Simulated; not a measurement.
**AgAsS: a trial structure relaxed**

Aim: relax AgAsS from this start, structure listed in a database for this formula (Pnma, No. 62), and see where it ends.

Method: DFT PBEsol, scalar-relativistic, plane waves, PAW.

1 further run of the same task is left out (set aside as unsound or not needed).

### Step 1. The structure to begin with

Symmetry: Pnma, No. 62, orthorhombic system. Conventional cell: a = 12.120 Å, b = 3.969 Å, c = 6.083 Å, α = 90.00°, β = 90.00°, γ = 90.00°. Ag (site symmetry m) is surrounded by 3 S at 2.55 to 2.57 Å and 1 As at 2.63 Å. As (site symmetry m) has 1 S at 2.25 Å and 2 As at 2.59 Å and 1 Ag at 2.63 Å in its first shell of neighbours. Around S (site symmetry m) lie 1 As at 2.25 Å and 3 Ag at 2.55 to 2.57 Å.

Coordinates:

```
Ag As S
1.0
    12.12034    0.00000    0.00000
     0.00000    3.96897    0.00000
     0.00000    0.00000    6.08321
Ag As S
4 4 4
Direct
  0.83154 0.25000 0.93409
  0.33154 0.25000 0.56591
  0.66846 0.75000 0.43409
  0.16846 0.75000 0.06591
  0.48883 0.25000 0.86465
  0.98883 0.25000 0.63535
  0.01117 0.75000 0.36465
  0.51117 0.75000 0.13535
  0.15583 0.25000 0.79735
  0.65583 0.25000 0.70265
  0.34417 0.75000 0.29735
  0.84417 0.75000 0.20265
```

### Step 2. A first look at the start

Input file input.yaml:

```yaml
crystal:
  lattice:
    - [12.120339, 0.0, 0.0]
    - [0.0, 3.968971, 0.0]
    - [0.0, 0.0, 6.083206]
  atoms:
    - { symbol: Ag, position: [0.831543, 0.25, 0.934093] }
    - { symbol: Ag, position: [0.331543, 0.25, 0.565907] }
    - { symbol: Ag, position: [0.668457, 0.75, 0.434093] }
    - { symbol: Ag, position: [0.168457, 0.75, 0.065907] }
    - { symbol: As, position: [0.488832, 0.25, 0.864648] }
    - { symbol: As, position: [0.988832, 0.25, 0.635352] }
    - { symbol: As, position: [0.011168, 0.75, 0.364648] }
    - { symbol: As, position: [0.511168, 0.75, 0.135352] }
    - { symbol: S, position: [0.15583, 0.25, 0.797348] }
    - { symbol: S, position: [0.65583, 0.25, 0.702652] }
    - { symbol: S, position: [0.34417, 0.75, 0.297348] }
    - { symbol: S, position: [0.84417, 0.75, 0.202652] }
basis:
  ecutwfc: 420
kpoints:
  mp_grid: { grid: [2, 4, 4] }
hamiltonian:
  xc: pbesol
scf:
  occupations: { method: gaussian, width: 0.1 }
  lower_state_search: "off"
output:
  forces: true
  stress: true
  eigenvalues: true
```

On the command line:

```console
$ dft run input.yaml --threads 1 --pin off --max-ram 2560MiB --backend cpu --events-out ev --progress --plain --runs-dir out
```

The log of the run (excerpt; [...] marks lines left out):

```text
[...]
SCF converged after 8 iterations
Free energy (F): -52881.012378 eV
[...]
E sigma→0 (E₀):  -52881.008776 eV
Entropy (-TS):   -0.007205 eV (-0.600 meV/atom)
Fermi energy:    7.881872 eV
[...]
--- Forces (eV/Å), atoms counted from 1 ---
  atom   1  Ag    -0.00555488     0.00000000     0.06999517
  atom   2  Ag    -0.00555488     0.00000000    -0.06999517
  atom   3  Ag     0.00555488     0.00000000     0.06999517
  atom   4  Ag     0.00555488     0.00000000    -0.06999517
  atom   5  As    -0.01204196     0.00000000     0.06957713
  atom   6  As    -0.01204196     0.00000000    -0.06957713
  atom   7  As     0.01204196     0.00000000     0.06957713
  atom   8  As     0.01204196     0.00000000    -0.06957713
[...]
--- Stress (GPa, compression-positive) ---
       -3.570690       0.000000       0.000000
        0.000000      -2.838156       0.000000
        0.000000       0.000000      -4.078555
  P = ⅓ Tr σ = -3.4958 GPa (-34.958 kbar)
--- Band table (eV; the first three rows and the last of 18) ---
[...]
```

Run time: 61 s. Hardware: 1 thread of AMD EPYC (Zen 3), shared host; peak memory 0.76 GiB.

Read-out: pressure -3.5 GPa, largest force 0.13 eV/Å, gap on this mesh none (metal). By this gap the next run takes a mesh of 4×10×6.

### Step 3. The relaxation

Changes to input.yaml since step 2:

```diff
@@ -21,3 +21,3 @@
 kpoints:
-  mp_grid: { grid: [2, 4, 4] }
+  mp_grid: { grid: [4, 10, 6] }
 hamiltonian:
@@ -26,3 +26,2 @@
   occupations: { method: gaussian, width: 0.1 }
-  lower_state_search: "off"
 output:
@@ -31 +30,10 @@
   eigenvalues: true
+  write_density: true
+  write_potential: true
+  elf: true
+  volumetric_format: npy
+relax:
+  adjacent_minimum: "off"
+  f_tol: 0.01
+  max_steps: 80
+  cell: { stress_tol: 0.05 }
```

On the command line:

```console
$ dft run input.yaml --threads 1 --pin off --max-ram 2560MiB --backend cpu --events-out ev --progress --plain --runs-dir out
```

The log of the run:

```text
Warning: RAYON_NUM_THREADS=1 ignored (pool sized by the plan → 1); use --threads N
Engine: dft, x86_64-unknown-linux-gnu
Pseudopotentials: kind: paw
Pseudopotential: Ag, paw, valence charge 19, recommended cutoff 420 eV (normal), Ag.paw
Pseudopotential: As, paw, valence charge 15, recommended cutoff 420 eV (normal), As.paw
Pseudopotential: S, paw, valence charge 6, recommended cutoff 420 eV (normal), S.paw
Functional definition: PBEsol
  exchange = pbesol_x
  correlation = pbesol_c
Crystal: 12 atoms, lattice volume = 292.634 Å³
Basis set: ecut = 420 eV, 5757 PW (Γ), exchange–correlation on 180×54×90 points (8 copies of the dense FFT grid, shifted against one another)
Bands: 96, of which v1, the nominal top of the filled ones, is band 80 counted from 1 (79 counted from 0)
Symmetry: 8 space group operations
Space group: Pnma (ITA 62), of the structure as read, at distance tolerance 6.6e-5 Å
k-points: 72 of 240
Non-local potential: Ag, projectors of the file, l = 0: 3, l = 1: 2, l = 2: 2, l = 3: 1
Non-local potential: As, projectors of the file, l = 0: 2, l = 1: 2, l = 2: 3, l = 3: 1
Non-local potential: S, projectors of the file, l = 0: 2, l = 1: 2, l = 2: 2
PAW form: soft (Blöchl's): semilocal exchange-correlation on the pseudo side does not see the compensation charge
PAW frozen core: Ag, regenerated for the run's functional, and the local potential with it (the file was generated under x = pbe(κ = 0.804, μ = 0.2195149727645171), c = pbe(β = 0.06672455060314922))
PAW frozen core: As, regenerated for the run's functional, and the local potential with it (the file was generated under x = pbe(κ = 0.804, μ = 0.2195149727645171), c = pbe(β = 0.06672455060314922))
PAW frozen core: S, regenerated for the run's functional, and the local potential with it (the file was generated under x = pbe(κ = 0.804, μ = 0.2195149727645171), c = pbe(β = 0.06672455060314922))
PAW one-centre angular grid: Ag, 590 points (default); XC on 64 Gauss nodes
PAW one-centre angular grid: As, 590 points (default); XC on 64 Gauss nodes
PAW one-centre angular grid: S, 110 points (default); XC on 64 Gauss nodes
Initial density: superposition of atomic densities (neutral atoms: chi_scale 0, normalization atom), corrected by the library's trained network
Initial wavefunctions: pseudopotential atomic-orbital guess
Functional: x = pbesol(κ = 0.804, μ = 0.12345679012345678), c = pbesol(β = 0.046)
SCF iter   1: F=—  HF=-52881.104806 eV  |F-HF|=—  |Δ(HF+E_count)|=         —  Δρ=4.73e-3  dr2=7.14e-2  ethr=1.77e-3  ⟨swp⟩=5.9  Hψ=23867  notcnv=0  defer=36
preconditioner: auto → LDOS  [metal: Δε(μ)=0.031 eV  Ē_g=8.545 eV  σ=0.100 eV  W_gap=0.17  n_scr=78 (ndim 8)  ℏωp=20.4 eV  f_vac=0.108  D(μ)=0.74/eV (n_scr^D=2)  β→1.0]
SCF iter   2: F=—  HF=-52881.136574 eV  |F-HF|=—  |Δ(HF+E_count)|=   3.18e-2  Δρ=7.30e-3  dr2=1.55e-1  ethr=4.46e-5  ⟨swp⟩=2.0  Hψ=14306  notcnv=0  defer=598
SCF iter   3: F=—  HF=-52881.092989 eV  |F-HF|=—  |Δ(HF+E_count)|=   4.36e-2  Δρ=1.44e-3  dr2=8.94e-3  ethr=4.46e-5  ⟨swp⟩=2.0  Hψ=12186  notcnv=0  defer=598
SCF iter   4: F=—  HF=-52881.090810 eV  |F-HF|=—  |Δ(HF+E_count)|=   2.18e-3  Δρ=1.91e-4  dr2=1.93e-4  ethr=5.58e-6  ⟨swp⟩=2.0  Hψ=8909  notcnv=0  defer=598
SCF iter   5: F=—  HF=-52881.090778 eV  |F-HF|=—  |Δ(HF+E_count)|=   3.23e-5  Δρ=7.21e-5  dr2=3.60e-5  ethr=1.20e-7  ⟨swp⟩=2.1  Hψ=9287  notcnv=0  defer=598
SCF iter   6: F=—  HF=-52881.091032 eV  |F-HF|=—  |Δ(HF+E_count)|=   2.54e-4  Δρ=1.75e-5  dr2=1.33e-6  ethr=2.25e-8  ⟨swp⟩=2.0  Hψ=9207  notcnv=0  defer=571
SCF iter   7: F=-52881.091032 eV  HF=-52881.091032 eV  |F-HF|=3.26e-8  |Δ(HF+E_count)|=   2.77e-8  Δρ=5.04e-6  dr2=5.06e-8  ethr=6.25e-11  ⟨swp⟩=11.1  Hψ=50048  notcnv=0
SCF 1 converged in 7 iterations: F = -52881.091032 eV  dr2 = 5.06e-8
relax step   1: F+E_penalty+E_count = -52881.09103154 eV  Δ(F+E_penalty+E_count) = +0.000e0 eV  max|allowed force component| = 9.935e-2 eV/Å  Δτ_max = 0.0000 Å  P = -3.576 GPa  Ω = 292.634 Å³  (7 SCF iters, dr2 threshold 1.00e-7 eV, accepted)
[... 14 lines left out ...]
relax step   2: F+E_penalty+E_count = -52881.34527078 eV  Δ(F+E_penalty+E_count) = -2.542e-1 eV  max|allowed force component| = 9.318e-2 eV/Å  Δτ_max = 0.0396 Å  P = +0.134 GPa  Ω = 271.086 Å³  energy of the carried Pulay correction = +2.868e-3 eV  (7 SCF iters, dr2 threshold 1.20e-6 eV, accepted)
[... 11 lines left out ...]
relax step   3: F+E_penalty+E_count = -52881.35265375 eV  Δ(F+E_penalty+E_count) = -7.383e-3 eV  max|allowed force component| = 4.821e-2 eV/Å  Δτ_max = 0.0314 Å  P = +0.079 GPa  Ω = 271.768 Å³  energy of the carried Pulay correction = +2.774e-3 eV  (6 SCF iters, dr2 threshold 5.43e-7 eV, accepted)
[... 9 lines left out ...]
relax step   4: F+E_penalty+E_count = -52881.35413897 eV  Δ(F+E_penalty+E_count) = -1.485e-3 eV  max|allowed force component| = 1.173e-2 eV/Å  Δτ_max = 0.0080 Å  P = +0.000 GPa  Ω = 271.977 Å³  energy of the carried Pulay correction = +2.745e-3 eV  (5 SCF iters, dr2 threshold 1.45e-7 eV, accepted)
[... 11 lines left out ...]
relax step   5: F+E_penalty+E_count = -52881.35466451 eV  Δ(F+E_penalty+E_count) = -5.255e-4 eV  max|allowed force component| = 7.242e-3 eV/Å  Δτ_max = 0.0076 Å  P = +0.005 GPa  Ω = 271.954 Å³  energy of the carried Pulay correction = +2.748e-3 eV  (6 SCF iters, dr2 threshold 1.11e-8 eV, accepted)
[... 12 lines left out ...]
relax step   6: F+E_penalty+E_count = -52881.35174080 eV  Δ(F+E_penalty+E_count) = +2.924e-3 eV  max|allowed force component| = 7.276e-3 eV/Å  Δτ_max = 0.0000 Å  P = +0.007 GPa  Ω = 271.954 Å³  stress off target by 1.93e-2 GPa  SCF on the basis re-selected at this cell (its energy is not comparable with the rows above)  (7 SCF iters)
basis re-selected at this cell: Δ(F+E_penalty+E_count) = +2.924e-3 eV, ΔP = +0.002 GPa vs the last step (what re-selecting the basis moved, of the pressure what is left beyond the Pulay correction that the steps carried, after the strain that the cell walked since its last selection, with what the two solves' SCF thresholds leave and, on support functions, any second-order correction that the steps lacked; it is no measure of the basis error at this ecutwfc). The dense FFT grid was sized anew with the basis: this SCF ran on 80×27×40 points, the steps before it on 90×27×45, so part of this shift can come from that change (see relax.cell in the input reference). This SCF's stress stands 1.93e-2 GPa from its target on what of the cell is left free (relax.cell.stress_tol is 5.00e-2 GPa) and its largest allowed force component is 7.28e-3 eV/Å (relax.f_tol is 1.00e-2 eV/Å): within both
SCF converged after 7 iterations
Free energy (F): -52881.351741 eV
Harris-Foulkes:  -52881.351741 eV  (|F-HF|=0.00e0)
Internal energy: -52881.347902 eV  (E = F + TS)
E sigma→0 (E₀):  -52881.349822 eV
Entropy (-TS):   -0.003838 eV (-0.320 meV/atom)
Fermi energy:    8.977537 eV
--- Per-component energies (eV) ---
  E_band       = -2565.008802
  E_kinetic    = 2945.602739
  E_local      = -21030.310618  (includes V_loc(G=0)·N_el)
  E_nonlocal   = -2222.368427
  E_hartree    = 10042.344688
  E_xc         = -1428.907171
  E_vxc        = -1597.154855  (∫ρ·V_xc dr)
  E_paw        = -24850.424089  (= ΣΔE_a)
  E_vpaw       = -745.468094  (= ΣTr[D̂ρ^β])
  E_aug_tail   = 0.001232  (compensation charges beyond the density's cutoff)
  E_ewald      = -16342.690722
  E_core_change = 5.404468  (= ΣΔE_core)
  E_smearing   = -0.003838  (= −TS)
  E_closure    = 0.000000  (closes the sum)
  Σ components = -52881.351741   (vs F -52881.351741, Δ=0.00e0)
--- Forces (eV/Å), atoms counted from 1 ---
  atom   1  Ag     0.00727560     0.00000000    -0.00337934
  atom   2  Ag     0.00727560     0.00000000     0.00337934
  atom   3  Ag    -0.00727560     0.00000000    -0.00337934
  atom   4  Ag    -0.00727560     0.00000000     0.00337934
  atom   5  As    -0.00104972     0.00000000    -0.00293860
  atom   6  As    -0.00104972     0.00000000     0.00293860
  atom   7  As     0.00104972     0.00000000    -0.00293860
  atom   8  As     0.00104972     0.00000000     0.00293860
  atom   9  S     -0.00124189     0.00000000    -0.00221185
  atom  10  S     -0.00124189     0.00000000     0.00221185
  atom  11  S      0.00124189     0.00000000    -0.00221185
  atom  12  S      0.00124189     0.00000000     0.00221185
  max |Σ_I F_I| component: 3.04e-18 eV/Å
--- Stress (GPa, compression-positive) ---
        0.002343       0.000000       0.000000
        0.000000       0.019274       0.000000
        0.000000       0.000000      -0.001016
  P = ⅓ Tr σ = 0.0069 GPa (0.069 kbar)
--- Band table (eV; the first three rows and the last of 72) ---
  k-point 0: bands = ["-82.6483", "-82.6483", "-82.6483", "-82.6483", "-46.2201", "-46.2200", "-46.2200", "-46.2200", "-46.1622", "-46.1621", "-46.1615", "-46.1614", "-46.1329", "-46.1329", "-46.1325", "-46.1325", "-27.6421", "-27.6421", "-27.6356", "-27.6356", "-27.6261", "-27.6261", "-27.6112", "-27.6112", "-27.5644", "-27.5644", "-27.5589", "-27.5589", "-27.5548", "-27.5548", "-27.5406", "-27.5406", "-27.5127", "-27.5127", "-27.4919", "-27.4919", "-6.0475", "-5.8794", "-5.0910", "-4.9027", "-2.9571", "-2.9290", "-0.7020", "-0.3522", "2.9061", "3.0248", "3.2763", "3.4826", "3.5870", "3.6398", "3.6470", "3.6563", "3.7431", "3.9670", "4.0455", "4.0729", "4.1486", "4.2010", "4.6840", "4.7624", "4.7927", "4.8154", "4.9001", "4.9159", "4.9524", "4.9580", "5.4114", "5.4428", "5.7246", "5.8188", "5.8692", "6.1824", "6.3206", "7.0102", "7.3752", "8.3039", "8.3470", "8.7209", "8.7381", "9.0387", "9.1165", "9.1425", "9.5629", "10.8221", "11.1822", "11.2004", "11.5437", "11.8817", "12.8479", "12.8482", "13.1084", "13.1513", "14.0683", "14.5282", "14.5879", "14.6011"]
[... 3 lines left out ...]
--- Relaxed structure (5 steps of the walk, 5 accepted, 1 SCFs on fresh bases) ---
  F+E_penalty+E_count = -52881.35174080 eV   max|allowed force component| = 7.276e-3 eV/Å   (the final SCF, on the basis selected at the relaxed cell)
  cell:  # Å, volume = 271.9536 Å³
    - [11.855519405564046, 0.0, 0.0]
    - [0.0, 3.8765681810905575, 0.0]
    - [0.0, 0.0, 5.917343857359692]
  atoms:
    - { symbol: Ag, position: [0.8326117808092287, 0.24999999999999997, 0.9373499442539434] }
    - { symbol: Ag, position: [0.3326117808092287, 0.24999999999999997, 0.5626500557460563] }
    - { symbol: Ag, position: [0.6673882191907714, 0.7499999999999999, 0.4373499442539435] }
    - { symbol: Ag, position: [0.16738821919077132, 0.7499999999999999, 0.06265005574605641] }
    - { symbol: As, position: [0.48779103091393966, 0.24999999999999997, 0.8632510106820658] }
    - { symbol: As, position: [0.9877910309139399, 0.24999999999999997, 0.6367489893179341] }
    - { symbol: As, position: [0.012208969086060336, 0.7499999999999999, 0.3632510106820657] }
    - { symbol: As, position: [0.5122089690860604, 0.7499999999999999, 0.13674898931793422] }
    - { symbol: S, position: [0.15878103255283615, 0.24999999999999997, 0.7973636356645794] }
    - { symbol: S, position: [0.6587810325528362, 0.24999999999999997, 0.7026363643354202] }
    - { symbol: S, position: [0.3412189674471639, 0.7499999999999999, 0.2973636356645797] }
    - { symbol: S, position: [0.8412189674471637, 0.7499999999999999, 0.20263636433542023] }
```

Run time: 29 min. Hardware: 1 thread of AMD EPYC (Zen 3), shared host; peak memory 1.5 GiB.

Step by step:

```csv
step,energy from step 1 (eV/cell),largest force component (eV/Å),pressure (GPa),volume (Å³)
1,0.0000,0.0993,-3.58,292.63
2,-0.2542,0.0932,0.13,271.09
3,-0.2616,0.0482,0.08,271.77
4,-0.2631,0.0117,0.00,271.98
5,-0.2636,0.0072,0.00,271.95
6,-0.2607,0.0073,0.01,271.95
```

Step 1 is the start. Step 6 repeats the geometry before it on a plane-wave basis chosen anew for that cell, so its energy need not be comparable with the rows above.

|  | before | after | change |
| --- | --- | --- | --- |
| a (Å) | 12.120 | 11.856 | -2.2 % |
| b (Å) | 3.969 | 3.877 | -2.3 % |
| c (Å) | 6.083 | 5.917 | -2.7 % |
| volume (Å³/atom) | 24.39 | 22.66 | -7.1 % |
| shortest distance (Å) | 2.251 | 2.239 | -0.5 % |
| space group (0.01 Å) | Pnma | Pnma | same |

Forces and stress were held to the start's 8 operations: a distortion of lower symmetry was not tested.

Density in a lattice plane of the grid's cell (edges 11.86 and 5.92 Å, at 0.250 of the third edge), which holds Ag and As and S.

Ten even steps from ' ' (0.02 e/Å³) to '@' (20.84 e/Å³):
```
                      ++@@..          --%%--    
                      ::++                      
++                                            ::
@@..          --%%--                          ++
              ::**::                            
                                                
                                                
                                                
                                                
                                      ::**::    
```
Columns run along the first of these edges and rows up along the second, over one cell in 24 and 10 even steps from the bottom left corner. Atoms in the plane (fractional): Ag at (0.83, 0.94), Ag at (0.33, 0.56), As at (0.49, 0.86), As at (0.99, 0.64), S at (0.16, 0.80), S at (0.66, 0.70).

ELF in the same plane.

Ten even steps from '0' (0.01) to '9' (0.88):
```
227998501673155674269622
658307711485268889334237
268889334237658307711485
155674269622227998501673
653111267631003774100256
420000223210000110000003
000000001100000000000000
000000000000000000001100
000110000003420000223210
003774100256653111267631
```
Columns run along the first of these edges and rows up along the second, over one cell in 24 and 10 even steps from the bottom left corner. Atoms in the plane (fractional): Ag at (0.83, 0.94), Ag at (0.33, 0.56), As at (0.49, 0.86), As at (0.99, 0.64), S at (0.16, 0.80), S at (0.66, 0.70).

Both are smooth fields of the valence electrons: close to the nuclei they are not physical.

Maxima of ELF outside the ion cores: 0.89 in the shell around S, 0.8 Å from S; 0.76 on the As–Ag line, 0.9 Å from As; 0.76 on the As–As line, 1.3 Å from As.

### Step 4. Relaxation repeated from the new cell

Input file input.yaml:

```yaml
crystal:
  lattice:
    - [11.8555194056, 0.0, 0.0]
    - [0.0, 3.8765681811, 0.0]
    - [0.0, 0.0, 5.9173438574]
  atoms:
    - { symbol: Ag, position: [0.8326117808, 0.25, 0.9373499443] }
    - { symbol: Ag, position: [0.3326117808, 0.25, 0.5626500557] }
    - { symbol: Ag, position: [0.6673882192, 0.75, 0.4373499443] }
    - { symbol: Ag, position: [0.1673882192, 0.75, 0.0626500557] }
    - { symbol: As, position: [0.4877910309, 0.25, 0.8632510107] }
    - { symbol: As, position: [0.9877910309, 0.25, 0.6367489893] }
    - { symbol: As, position: [0.0122089691, 0.75, 0.3632510107] }
    - { symbol: As, position: [0.5122089691, 0.75, 0.1367489893] }
    - { symbol: S, position: [0.1587810326, 0.25, 0.7973636357] }
    - { symbol: S, position: [0.6587810326, 0.25, 0.7026363643] }
    - { symbol: S, position: [0.3412189674, 0.75, 0.2973636357] }
    - { symbol: S, position: [0.8412189674, 0.75, 0.2026363643] }
basis:
  ecutwfc: 420
kpoints:
  mp_grid: { grid: [4, 10, 6] }
hamiltonian:
  xc: pbesol
scf:
  occupations: { method: gaussian, width: 0.1 }
output:
  forces: true
  stress: true
  eigenvalues: true
relax:
  adjacent_minimum: "off"
  f_tol: 0.01
  max_steps: 80
  cell: { stress_tol: 0.05 }
```

On the command line:

```console
$ dft run input.yaml --threads 1 --pin off --max-ram 2560MiB --backend cpu --events-out ev --progress --plain --runs-dir out
```

The log of the run (excerpt; [...] marks lines left out):

```text
Warning: RAYON_NUM_THREADS=1 ignored (pool sized by the plan → 1); use --threads N
[...]
Pseudopotentials: kind: paw
Pseudopotential: Ag, paw, valence charge 19, recommended cutoff 420 eV (normal), Ag.paw
Pseudopotential: As, paw, valence charge 15, recommended cutoff 420 eV (normal), As.paw
Pseudopotential: S, paw, valence charge 6, recommended cutoff 420 eV (normal), S.paw
Functional definition: PBEsol
[...]
Crystal: 12 atoms, lattice volume = 271.954 Å³
Basis set: ecut = 420 eV, 5309 PW (Γ), exchange–correlation on 160×54×80 points (8 copies of the dense FFT grid, shifted against one another)
Bands: 96, of which v1, the nominal top of the filled ones, is band 80 counted from 1 (79 counted from 0)
Symmetry: 8 space group operations
Space group: Pnma (ITA 62), of the structure as read, at distance tolerance 6.5e-5 Å
k-points: 72 of 240
[...]
  cell:  # Å, volume = 271.9536 Å³
    - [11.8555194056, 0.0, 0.0]
    - [0.0, 3.8765681811, 0.0]
    - [0.0, 0.0, 5.9173438574]
  atoms:
    - { symbol: Ag, position: [0.8326117808000001, 0.25, 0.9373499442999998] }
    - { symbol: Ag, position: [0.3326117808, 0.25, 0.5626500557] }
    - { symbol: Ag, position: [0.6673882192, 0.75, 0.4373499443] }
    - { symbol: Ag, position: [0.1673882192, 0.75, 0.0626500557] }
    - { symbol: As, position: [0.4877910309, 0.25, 0.8632510107] }
    - { symbol: As, position: [0.9877910309000001, 0.25, 0.6367489892999999] }
    - { symbol: As, position: [0.012208969100000001, 0.75, 0.3632510107] }
    - { symbol: As, position: [0.5122089691, 0.75, 0.13674898929999998] }
    - { symbol: S, position: [0.15878103260000004, 0.25, 0.7973636356999999] }
    - { symbol: S, position: [0.6587810326, 0.25, 0.7026363643] }
    - { symbol: S, position: [0.3412189674000001, 0.75, 0.2973636357] }
    - { symbol: S, position: [0.8412189674, 0.75, 0.2026363643] }
```

It took 8.1 min on 1 thread of AMD EPYC (Zen 3), shared host; peak memory 1.4 GiB.

Step by step:

| step | energy from step 1 (eV/cell) | largest force component (eV/Å) | pressure (GPa) | volume (Å³) |
| --- | --- | --- | --- | --- |
| 1 | 0.0000 | 0.0073 | 0.01 | 271.95 |
| 2 | 0.0000 | 0.0073 | 0.01 | 271.95 |

Step 1 is the start. Step 2 repeats the geometry before it on a plane-wave basis chosen anew for that cell, so its energy need not be comparable with the rows above.

|  | before | after | change |
| --- | --- | --- | --- |
| a (Å) | 11.856 | 11.856 | 0.0 % |
| b (Å) | 3.877 | 3.877 | 0.0 % |
| c (Å) | 5.917 | 5.917 | 0.0 % |
| volume (Å³/atom) | 22.66 | 22.66 | 0.0 % |
| shortest distance (Å) | 2.239 | 2.239 | 0.0 % |
| space group (0.01 Å) | Pnma | Pnma | same |

Forces and stress were held to the start's 8 operations: a distortion of lower symmetry was not tested.

(Continued in part 2 of 2.)
